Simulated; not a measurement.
# TaH+ (doublet): PBE, BLYP, r2SCAN, B97M-V, PBE0, B3LYP, wB97M-V, B2PLYP over vertical gaps between states, def2-QZVPP

How well do these functionals follow the top wave-function level for TaH+ (doublet) over vertical gaps between states?

Method: def2-QZVPP, all electrons in the functionals, frozen cores in the correlation of double hybrids and RPA; program: unnamed code, Gaussian basis.

The runs, in order: PBE, BLYP, r2SCAN, B97M-V, PBE0, B3LYP, wB97M-V, B2PLYP, at charge 1, doublet; charge 1, quartet.

### 1 What is computed

The geometry is a PBE0/def2-TZVP stationary point (not a proven minimum). No spin-orbit coupling is included. Elements past krypton take def2 core potentials.

2 atoms, charge 1, spin multiplicity 2.

Atoms are counted from 1 here; the program's logs count them from 0.

Bond lengths: Ta1–H2 1.722 Å.

No dispersion term is added; B97M-V, wB97M-V hold VV10 nonlocal correlation. B3LYP takes the VWN-RPA correlation.

The geometry shown and the zero of energy belong to the point charge 1, doublet. The yardstick, UCCSD(T), and other wave-function levels (R restricted, U unrestricted, valence and pair active spaces) come from earlier runs.

### 2 PBE, charge 1, doublet

in.yaml

```yaml
crystal:
  periodic: [false, false, false]
  atoms:
    - {symbol: Ta, position_ang: [0.000000, 0.000000, 0.000000]}
    - {symbol: H, position_ang: [0.000000, 0.000000, 1.722200]}
basis:
  gaussian: {orbitals: "def2-QZVPP.json"}
total_charge: 1
magnetization: {spin_polarized: true, initial_magnetization: 1}
hamiltonian: {xc: {name: PBE}}
output: {orbitals: {seedname: orbitals}}
```

On the command line:

```console
dft run in.yaml --threads 2 --pin off --events-out ev --progress --plain --max-ram 24576MiB --backend cuda --devices 0, --max-vram 18GiB
```

The log of the run:

```text
Functional definition: PBE
  name "PBE"
  cite "Perdew, Burke & Ernzerhof, Phys. Rev. Lett. 77, 3865 (1996) doi:10.1103/PhysRevLett.77.3865"
  parent pbe
  parameter kappa = 0.804
  parameter beta = 0.06672455060314922
  exchange = pbe_x(kappa = kappa, mu = beta*pi^2/3)
  correlation = pbe_c(beta = beta)
456 factors; their error is unknown
mean field evaluation 1: about -1549.5164 eV, gradient 2.8e1 eV
mean field evaluation 2: about -1539.5130 eV, gradient 4.3e1 eV
mean field evaluation 4: about -1554.7588 eV, gradient 1.1e1 eV
mean field evaluation 8: about -1555.9200 eV, gradient 1.8e-1 eV
mean field evaluation 16: about -1555.9182 eV, gradient 2.5e-4 eV
mean field evaluation 32: about -1555.9865 eV, gradient 6.1e-2 eV
mean field evaluation 64: about -1555.9182 eV, gradient 3.1e-2 eV
mean field evaluation 96: about -1555.9182 eV, gradient 4.3e-6 eV
mean field evaluation 128: about -1555.2031 eV, gradient 1.1e-1 eV
mean field evaluation 160: about -1555.6681 eV, gradient 4.5e-1 eV
mean field evaluation 192: about -1555.5463 eV, gradient 6.4e-1 eV
mean field evaluation 224: about -1555.3480 eV, gradient 1.3e0 eV
mean field evaluation 256: about -1555.3896 eV, gradient 1.1e0 eV
mean field -1555.98688804 eV, -57.1814634496 hartree, gradient 5.6e-6 eV, S^2 1.699286; 21 other end points of the search recorded, 0 dependent functions left out
reference -1555.98692209 eV, -57.1814647010 hartree; 7, 6 occupied and 104, 105 virtual orbitals, 456 factors
Total energy: -1555.98692209 eV, -57.1814647010 hartree
```

It took 15 s on 1 × H100 (card shared with other runs) with 2 threads of AMD EPYC 7R13, shared host; peak host memory 0.8 GiB.

From the report: ⟨S²⟩ of the determinant 1.699 (pure doublet: 0.75). The determinant of PBE (⟨S²⟩ 1.70) is far from a pure spin state, so its energy mixes those of several spin states; that is harmless only where they are near-degenerate.

### 3 PBE, charge 1, quartet

Edit in.yaml of step 2 so:

```diff
@@ -8,3 +8,3 @@
 total_charge: 1
-magnetization: {spin_polarized: true, initial_magnetization: 1}
+magnetization: {spin_polarized: true, initial_magnetization: 3}
 hamiltonian: {xc: {name: PBE}}
```

Same command.

The log of the run:

```text
Functional definition: PBE
  name "PBE"
  cite "Perdew, Burke & Ernzerhof, Phys. Rev. Lett. 77, 3865 (1996) doi:10.1103/PhysRevLett.77.3865"
  parent pbe
  parameter kappa = 0.804
  parameter beta = 0.06672455060314922
  exchange = pbe_x(kappa = kappa, mu = beta*pi^2/3)
  correlation = pbe_c(beta = beta)
456 factors; their error is unknown
mean field evaluation 1: about -1552.3976 eV, gradient 2.4e1 eV
mean field evaluation 2: about -1549.2508 eV, gradient 3.4e1 eV
mean field evaluation 4: about -1556.0954 eV, gradient 3.9e0 eV
mean field evaluation 8: about -1556.1865 eV, gradient 7.2e-2 eV
mean field evaluation 16: about -1556.2750 eV, gradient 2.1e-2 eV
mean field evaluation 32: about -1555.6639 eV, gradient 2.7e-3 eV
mean field evaluation 64: about -1555.5481 eV, gradient 5.8e0 eV
mean field evaluation 96: about -1556.2742 eV, gradient 1.0e-1 eV
mean field evaluation 128: about -1556.2741 eV, gradient 3.2e-1 eV
mean field evaluation 160: about -1556.2660 eV, gradient 1.2e0 eV
mean field -1556.37723275 eV, -57.1958083531 hartree, gradient 1.4e-5 eV, S^2 3.756124; 12 other end points of the search recorded, 0 dependent functions left out
reference -1556.37727007 eV, -57.1958097248 hartree; 8, 5 occupied and 103, 106 virtual orbitals, 456 factors
Total energy: -1556.37727007 eV, -57.1958097248 hartree
```

Run time: 11 s. Hardware: 1 × H100 (card shared with other runs) with 2 threads of AMD EPYC 7R13, shared host; peak host memory 0.78 GiB.

From the report: ⟨S²⟩ of the determinant 3.756 (pure quartet: 3.75).

From charge 1, doublet: -9.0 kcal/mol.

### 4 BLYP, charge 1, doublet

Edit in.yaml of step 3 so:

```diff
@@ -8,4 +8,3 @@
 total_charge: 1
-magnetization: {spin_polarized: true, initial_magnetization: 3}
-hamiltonian: {xc: {name: PBE}}
-output: {orbitals: {seedname: orbitals}}
+magnetization: {spin_polarized: true, initial_magnetization: 1}
+hamiltonian: {xc: {name: BLYP}}
```

Same command.

The log of the run:

```text
Functional definition: BLYP
  name "BLYP"
  cite "Becke, Phys. Rev. A 38, 3098 (1988) doi:10.1103/PhysRevA.38.3098"
  cite "Lee, Yang & Parr, Phys. Rev. B 37, 785 (1988) doi:10.1103/PhysRevB.37.785"
  parameter beta = 0.0042
  parameter a = 0.04918
  parameter b = 0.132
  parameter c = 0.2533
  parameter d = 0.349
  exchange = b88_x(beta = beta)
  correlation = lyp_c(a = a, b = b, c = c, d = d)
456 factors; their error is unknown
mean field evaluation 1: about -1548.3614 eV, gradient 2.8e1 eV
mean field evaluation 2: about -1536.1587 eV, gradient 4.5e1 eV
mean field evaluation 4: about -1553.6374 eV, gradient 8.9e0 eV
mean field evaluation 8: about -1554.9599 eV, gradient 2.8e0 eV
mean field evaluation 16: about -1555.0094 eV, gradient 6.9e-2 eV
mean field evaluation 32: about -1555.1013 eV, gradient 2.2e-5 eV
mean field evaluation 64: about -1554.8907 eV, gradient 3.6e-4 eV
mean field evaluation 96: about -1554.8907 eV, gradient 4.1e-6 eV
mean field evaluation 128: about -1555.0152 eV, gradient 4.5e-1 eV
mean field evaluation 160: about -1554.8703 eV, gradient 5.2e-1 eV
mean field evaluation 192: about -1555.1013 eV, gradient 5.2e-6 eV
mean field -1555.10131082 eV, -57.1489190873 hartree, gradient 5.2e-6 eV, S^2 1.676504; 10 other end points of the search recorded, 0 dependent functions left out
reference -1555.10154986 eV, -57.1489278718 hartree; 7, 6 occupied and 104, 105 virtual orbitals, 456 factors
Total energy: -1555.10154986 eV, -57.1489278718 hartree
```

It took 20 s on 1 × H100 (card shared with other runs) with 2 threads of AMD EPYC 7R13, shared host; peak host memory 0.79 GiB.

From the report: ⟨S²⟩ of the determinant 1.677 (pure doublet: 0.75). The determinant of BLYP (⟨S²⟩ 1.68) is far from a pure spin state, so its energy mixes those of several spin states; that is harmless only where they are near-degenerate.

### 5 BLYP, charge 1, quartet

Edit in.yaml of step 4 so:

```diff
@@ -8,3 +8,3 @@
 total_charge: 1
-magnetization: {spin_polarized: true, initial_magnetization: 1}
+magnetization: {spin_polarized: true, initial_magnetization: 3}
 hamiltonian: {xc: {name: BLYP}}
```

The command is unchanged.

The log of the run:

```text
Functional definition: BLYP
  name "BLYP"
  cite "Becke, Phys. Rev. A 38, 3098 (1988) doi:10.1103/PhysRevA.38.3098"
  cite "Lee, Yang & Parr, Phys. Rev. B 37, 785 (1988) doi:10.1103/PhysRevB.37.785"
  parameter beta = 0.0042
  parameter a = 0.04918
  parameter b = 0.132
  parameter c = 0.2533
  parameter d = 0.349
  exchange = b88_x(beta = beta)
  correlation = lyp_c(a = a, b = b, c = c, d = d)
456 factors; their error is unknown
mean field evaluation 1: about -1551.1365 eV, gradient 2.5e1 eV
mean field evaluation 2: about -1546.3341 eV, gradient 3.6e1 eV
mean field evaluation 4: about -1555.0865 eV, gradient 3.9e0 eV
mean field evaluation 8: about -1555.1827 eV, gradient 8.3e-2 eV
mean field evaluation 16: about -1555.3046 eV, gradient 8.6e-1 eV
mean field evaluation 32: about -1555.3721 eV, gradient 1.4e-5 eV
mean field evaluation 64: about -1555.1827 eV, gradient 1.7e-6 eV
mean field evaluation 96: about -1555.2677 eV, gradient 3.1e-5 eV
mean field evaluation 128: about -1555.2677 eV, gradient 5.3e-6 eV
mean field evaluation 160: about -1555.1997 eV, gradient 5.9e-1 eV
mean field -1555.37205963 eV, -57.1588689222 hartree, gradient 1.4e-5 eV, S^2 3.753808; 14 other end points of the search recorded, 0 dependent functions left out
reference -1555.37230053 eV, -57.1588777752 hartree; 8, 5 occupied and 103, 106 virtual orbitals, 456 factors
Total energy: -1555.37230053 eV, -57.1588777752 hartree
```

Run time: 12 s. Hardware: 1 × H100 (card shared with other runs) with 2 threads of AMD EPYC 7R13, shared host; peak host memory 0.78 GiB.

From the report: ⟨S²⟩ of the determinant 3.754 (pure quartet: 3.75).

From charge 1, doublet: -6.2 kcal/mol.

### 6 r2SCAN, charge 1, doublet

Edit in.yaml of step 5 so:

```diff
@@ -8,3 +8,3 @@
 total_charge: 1
-magnetization: {spin_polarized: true, initial_magnetization: 3}
-hamiltonian: {xc: {name: BLYP}}
+magnetization: {spin_polarized: true, initial_magnetization: 1}
+hamiltonian: {xc: {name: r2SCAN}}
```

The command is unchanged.

The log of the run:

```text
Functional definition: r2SCAN
  name "r2SCAN"
  cite "Furness, Kaplan, Ning, Perdew & Sun, J. Phys. Chem. Lett. 11, 8208 (2020) doi:10.1021/acs.jpclett.0c02405"
  cite "Furness, Kaplan, Ning, Perdew & Sun, J. Phys. Chem. Lett. 11, 9248 (2020) doi:10.1021/acs.jpclett.0c03077"
  parent r2scan
  parameter k0 = 0.174
  parameter k1 = 0.065
  parameter a1 = 4.9479
  exchange = r2scan_x(k0 = k0, k1 = k1, a1 = a1)
  correlation = r2scan_c
456 factors; their error is unknown
mean field evaluation 1: about -1550.0677 eV, gradient 2.6e1 eV
mean field evaluation 2: about -1547.0820 eV, gradient 3.4e1 eV
mean field evaluation 4: about -1555.0843 eV, gradient 6.5e0 eV
mean field evaluation 8: about -1555.9220 eV, gradient 2.3e0 eV
mean field evaluation 16: about -1556.0544 eV, gradient 1.0e-2 eV
mean field evaluation 32: about -1556.2174 eV, gradient 1.9e-3 eV
mean field evaluation 64: about -1556.0544 eV, gradient 5.8e-2 eV
mean field evaluation 96: about -1555.1072 eV, gradient 8.7e0 eV
mean field evaluation 128: about -1556.0871 eV, gradient 6.2e-1 eV
mean field evaluation 160: about -1555.7354 eV, gradient 8.2e-1 eV
mean field evaluation 192: about -1556.2174 eV, gradient 1.1e-3 eV
mean field -1556.21741158 eV, -57.1899350336 hartree, gradient 5.3e-6 eV, S^2 1.730978; 13 other end points of the search recorded, 0 dependent functions left out
reference -1556.21742395 eV, -57.1899354883 hartree; 7, 6 occupied and 104, 105 virtual orbitals, 456 factors
Total energy: -1556.21742395 eV, -57.1899354883 hartree
```

Run time: 18 s. Hardware: 1 × H100 (card shared with other runs) with 2 threads of AMD EPYC 7R13, shared host; peak host memory 0.83 GiB.

From the report: ⟨S²⟩ of the determinant 1.731 (pure doublet: 0.75). The determinant of r2SCAN (⟨S²⟩ 1.73) is far from a pure spin state, so its energy mixes those of several spin states; that is harmless only where they are near-degenerate.

### 7 r2SCAN, charge 1, quartet

Edit in.yaml of step 6 so:

```diff
@@ -8,3 +8,3 @@
 total_charge: 1
-magnetization: {spin_polarized: true, initial_magnetization: 1}
+magnetization: {spin_polarized: true, initial_magnetization: 3}
 hamiltonian: {xc: {name: r2SCAN}}
```

Launched as before.

The log of the run:

```text
Functional definition: r2SCAN
  name "r2SCAN"
  cite "Furness, Kaplan, Ning, Perdew & Sun, J. Phys. Chem. Lett. 11, 8208 (2020) doi:10.1021/acs.jpclett.0c02405"
  cite "Furness, Kaplan, Ning, Perdew & Sun, J. Phys. Chem. Lett. 11, 9248 (2020) doi:10.1021/acs.jpclett.0c03077"
  parent r2scan
  parameter k0 = 0.174
  parameter k1 = 0.065
  parameter a1 = 4.9479
  exchange = r2scan_x(k0 = k0, k1 = k1, a1 = a1)
  correlation = r2scan_c
456 factors; their error is unknown
mean field evaluation 1: about -1553.1642 eV, gradient 2.3e1 eV
mean field evaluation 2: about -1553.3081 eV, gradient 2.5e1 eV
mean field evaluation 4: about -1556.3778 eV, gradient 2.6e0 eV
mean field evaluation 8: about -1556.4167 eV, gradient 1.0e-1 eV
mean field evaluation 16: about -1556.4168 eV, gradient 1.4e-4 eV
mean field evaluation 32: about -1556.6989 eV, gradient 3.3e-5 eV
mean field evaluation 64: about -1556.4168 eV, gradient 2.4e-5 eV
mean field evaluation 96: about -1556.4536 eV, gradient 1.1e0 eV
mean field evaluation 128: about -1556.5573 eV, gradient 4.7e-6 eV
mean field evaluation 160: about -1556.0206 eV, gradient 6.9e-1 eV
mean field evaluation 192: about -1556.4297 eV, gradient 1.2e0 eV
mean field -1556.69892666 eV, -57.2076303863 hartree, gradient 6.0e-6 eV, S^2 3.761199; 20 other end points of the search recorded, 0 dependent functions left out
reference -1556.69893949 eV, -57.2076308578 hartree; 8, 5 occupied and 103, 106 virtual orbitals, 456 factors
Total energy: -1556.69893949 eV, -57.2076308578 hartree
```

It took 13 s on 1 × H100 (card shared with other runs) with 2 threads of AMD EPYC 7R13, shared host; peak host memory 0.82 GiB.

From the report: ⟨S²⟩ of the determinant 3.761 (pure quartet: 3.75).

From charge 1, doublet: -11.1 kcal/mol.

### 8 B97M-V, charge 1, doublet

Edit in.yaml of step 7 so:

```diff
@@ -8,3 +8,3 @@
 total_charge: 1
-magnetization: {spin_polarized: true, initial_magnetization: 3}
-hamiltonian: {xc: {name: r2SCAN}}
+magnetization: {spin_polarized: true, initial_magnetization: 1}
+hamiltonian: {xc: {name: B97M-V}}
```

Launched as before.

The log of the run:

```text
Functional definition: B97M-V
  name "B97M-V"
  cite "Mardirossian & Head-Gordon, J. Chem. Phys. 142, 074111 (2015) doi:10.1063/1.4907719"
  cite "Becke, J. Chem. Phys. 107, 8554 (1997) doi:10.1063/1.475007"
  cite "Vydrov & Van Voorhis, J. Chem. Phys. 133, 244103 (2010) doi:10.1063/1.3521275"
  # Of w^i u^j: cxij and so on, Table III.
  parameter cx00 = 1.000
  parameter cx01 = 1.308
  parameter cx02 = 1.901
  parameter cx10 = 0.416
  parameter cx11 = 3.070
  parameter css00 = 1.000
  parameter css02 = -1.855
  parameter css10 = -5.668
  parameter css32 = -20.497
  parameter css42 = -20.364
  parameter cos00 = 1.000
  parameter cos01 = 1.573
  parameter cos03 = -6.298
  parameter cos10 = 2.535
  parameter cos32 = -6.427
  parameter b = 6.0
  parameter c = 0.01
  gx(w, u) = cx00 + cx01*u + cx02*u^2 + (cx10 + cx11*u)*w
  gss(w, u) = css00 + css02*u^2 + css10*w + (css32*w^3 + css42*w^4)*u^2
  gos(w, u) = cos00 + cos01*u + cos03*u^3 + cos10*w + cos32*w^3*u^2
  exchange = spin_sum(e_x_unif_s*gx(b97_w, b97_u_x))
  correlation = spin_sum(e_c_pw_mod_same_spin*gss(b97_w, b97_u_same))
      + integral(e_c_pw_mod_opposite_spin*gos(b97_w_opposite, b97_u_opposite)) + vv10(b, c)
456 factors; their error is unknown
mean field evaluation 1: about -1549.3400 eV, gradient 2.6e1 eV
mean field evaluation 2: about -1544.1488 eV, gradient 3.8e1 eV
mean field evaluation 4: about -1554.4827 eV, gradient 7.2e0 eV
mean field evaluation 8: about -1554.8545 eV, gradient 1.9e0 eV
mean field evaluation 16: about -1555.1683 eV, gradient 8.9e-2 eV
mean field evaluation 32: about -1553.0311 eV, gradient 3.7e0 eV
mean field evaluation 64: about -1554.6338 eV, gradient 7.2e-2 eV
mean field evaluation 96: about -1555.0866 eV, gradient 1.9e-3 eV
mean field evaluation 128: about -1555.0866 eV, gradient 7.6e-3 eV
mean field evaluation 160: about -1555.2591 eV, gradient 5.8e-1 eV
mean field evaluation 192: about -1555.1057 eV, gradient 5.5e-1 eV
mean field -1555.36808937 eV, -57.1587230180 hartree, gradient 3.5e-6 eV, S^2 1.681812; 11 other end points of the search recorded, 0 dependent functions left out
reference -1555.36813939 eV, -57.1587248563 hartree; 7, 6 occupied and 104, 105 virtual orbitals, 456 factors
Total energy: -1555.36813939 eV, -57.1587248563 hartree
```

Run time: 20 s. Hardware: 1 × H100 (card shared with other runs) with 2 threads of AMD EPYC 7R13, shared host; peak host memory 0.89 GiB.

From the report: ⟨S²⟩ of the determinant 1.682 (pure doublet: 0.75). The determinant of B97M-V (⟨S²⟩ 1.68) is far from a pure spin state, so its energy mixes those of several spin states; that is harmless only where they are near-degenerate.

### 9 B97M-V, charge 1, quartet

Edit in.yaml of step 8 so:

```diff
@@ -8,3 +8,3 @@
 total_charge: 1
-magnetization: {spin_polarized: true, initial_magnetization: 1}
+magnetization: {spin_polarized: true, initial_magnetization: 3}
 hamiltonian: {xc: {name: B97M-V}}
```

The command is unchanged.

The log of the run:

```text
Functional definition: B97M-V
  name "B97M-V"
  cite "Mardirossian & Head-Gordon, J. Chem. Phys. 142, 074111 (2015) doi:10.1063/1.4907719"
  cite "Becke, J. Chem. Phys. 107, 8554 (1997) doi:10.1063/1.475007"
  cite "Vydrov & Van Voorhis, J. Chem. Phys. 133, 244103 (2010) doi:10.1063/1.3521275"
  # Of w^i u^j: cxij and so on, Table III.
  parameter cx00 = 1.000
  parameter cx01 = 1.308
  parameter cx02 = 1.901
  parameter cx10 = 0.416
  parameter cx11 = 3.070
  parameter css00 = 1.000
  parameter css02 = -1.855
  parameter css10 = -5.668
  parameter css32 = -20.497
  parameter css42 = -20.364
  parameter cos00 = 1.000
  parameter cos01 = 1.573
  parameter cos03 = -6.298
  parameter cos10 = 2.535
  parameter cos32 = -6.427
  parameter b = 6.0
  parameter c = 0.01
  gx(w, u) = cx00 + cx01*u + cx02*u^2 + (cx10 + cx11*u)*w
  gss(w, u) = css00 + css02*u^2 + css10*w + (css32*w^3 + css42*w^4)*u^2
  gos(w, u) = cos00 + cos01*u + cos03*u^3 + cos10*w + cos32*w^3*u^2
  exchange = spin_sum(e_x_unif_s*gx(b97_w, b97_u_x))
  correlation = spin_sum(e_c_pw_mod_same_spin*gss(b97_w, b97_u_same))
      + integral(e_c_pw_mod_opposite_spin*gos(b97_w_opposite, b97_u_opposite)) + vv10(b, c)
456 factors; their error is unknown
mean field evaluation 1: about -1552.3038 eV, gradient 2.4e1 eV
mean field evaluation 2: about -1550.2670 eV, gradient 3.0e1 eV
mean field evaluation 4: about -1555.7483 eV, gradient 3.2e0 eV
mean field evaluation 8: about -1555.8069 eV, gradient 9.6e-2 eV
mean field evaluation 16: about -1555.8070 eV, gradient 3.3e-5 eV
mean field evaluation 32: about -1555.9704 eV, gradient 2.4e-4 eV
mean field evaluation 64: about -1555.8070 eV, gradient 1.6e-6 eV
mean field evaluation 96: about -1555.6870 eV, gradient 1.1e-2 eV
mean field evaluation 128: about -1555.7443 eV, gradient 7.5e-1 eV
mean field evaluation 160: about -1555.5596 eV, gradient 1.5e0 eV
mean field evaluation 192: about -1555.9492 eV, gradient 5.1e-1 eV
mean field -1555.97035108 eV, -57.1808557275 hartree, gradient 4.3e-6 eV, S^2 3.762804; 26 other end points of the search recorded, 0 dependent functions left out
reference -1555.97040597 eV, -57.1808577446 hartree; 8, 5 occupied and 103, 106 virtual orbitals, 456 factors
Total energy: -1555.97040597 eV, -57.1808577446 hartree
```

It took 36 s on 1 × H100 (card shared with other runs) with 2 threads of AMD EPYC 7R13, shared host; peak host memory 0.88 GiB.

From the report: ⟨S²⟩ of the determinant 3.763 (pure quartet: 3.75).

From charge 1, doublet: -13.9 kcal/mol.

### 10 PBE0, charge 1, doublet

Edit in.yaml of step 9 so:

```diff
@@ -8,3 +8,4 @@
 total_charge: 1
-magnetization: {spin_polarized: true, initial_magnetization: 3}
-hamiltonian: {xc: {name: B97M-V}}
+magnetization: {spin_polarized: true, initial_magnetization: 1}
+hamiltonian: {xc: {name: PBE0}}
+output: {orbitals: {seedname: orbitals}}
```

Launched as before.

The log of the run:

```text
Functional definition: PBE0
  name "PBE0"
  cite "Adamo & Barone, J. Chem. Phys. 110, 6158 (1999) doi:10.1063/1.478522"
  cite "Perdew, Burke & Ernzerhof, Phys. Rev. Lett. 77, 3865 (1996) doi:10.1103/PhysRevLett.77.3865"
  parent pbe
  parameter a = 0.25
  parameter kappa = 0.804
  parameter beta = 0.06672455060314922
  exchange = (1 - a)*pbe_x(kappa = kappa, mu = beta*pi^2/3) + a*exact_x
  correlation = pbe_c(beta = beta)
535 factors; their error is unknown
mean field evaluation 1: about -1549.8909 eV, gradient 2.4e1 eV
mean field evaluation 2: about -1548.3277 eV, gradient 2.7e1 eV
mean field evaluation 4: about -1552.8089 eV, gradient 1.5e0 eV
mean field evaluation 8: about -1552.8336 eV, gradient 3.3e-2 eV
mean field evaluation 16: about -1553.3260 eV, gradient 2.1e0 eV
mean field evaluation 32: about -1549.8909 eV, gradient 2.4e1 eV
mean field evaluation 64: about -1553.8542 eV, gradient 7.0e0 eV
mean field evaluation 96: about -1554.3101 eV, gradient 4.8e-1 eV
mean field evaluation 128: about -1554.5062 eV, gradient 1.4e0 eV
mean field evaluation 160: about -1554.0986 eV, gradient 4.9e-1 eV
mean field -1555.06816699 eV, -57.1477010739 hartree, gradient 6.5e-6 eV, S^2 1.717230; 14 other end points of the search recorded, 0 dependent functions left out
reference -1555.06819214 eV, -57.1477019982 hartree; 7, 6 occupied and 104, 105 virtual orbitals, 535 factors
Total energy: -1555.06819214 eV, -57.1477019982 hartree
```

It took 21 s on 1 × H100 (card shared with other runs) with 2 threads of AMD EPYC 7R13, shared host; peak host memory 0.81 GiB.

From the report: ⟨S²⟩ of the determinant 1.717 (pure doublet: 0.75). The determinant of PBE0 (⟨S²⟩ 1.72) is far from a pure spin state, so its energy mixes those of several spin states; that is harmless only where they are near-degenerate.

(Part 1 of 2 ends here.)
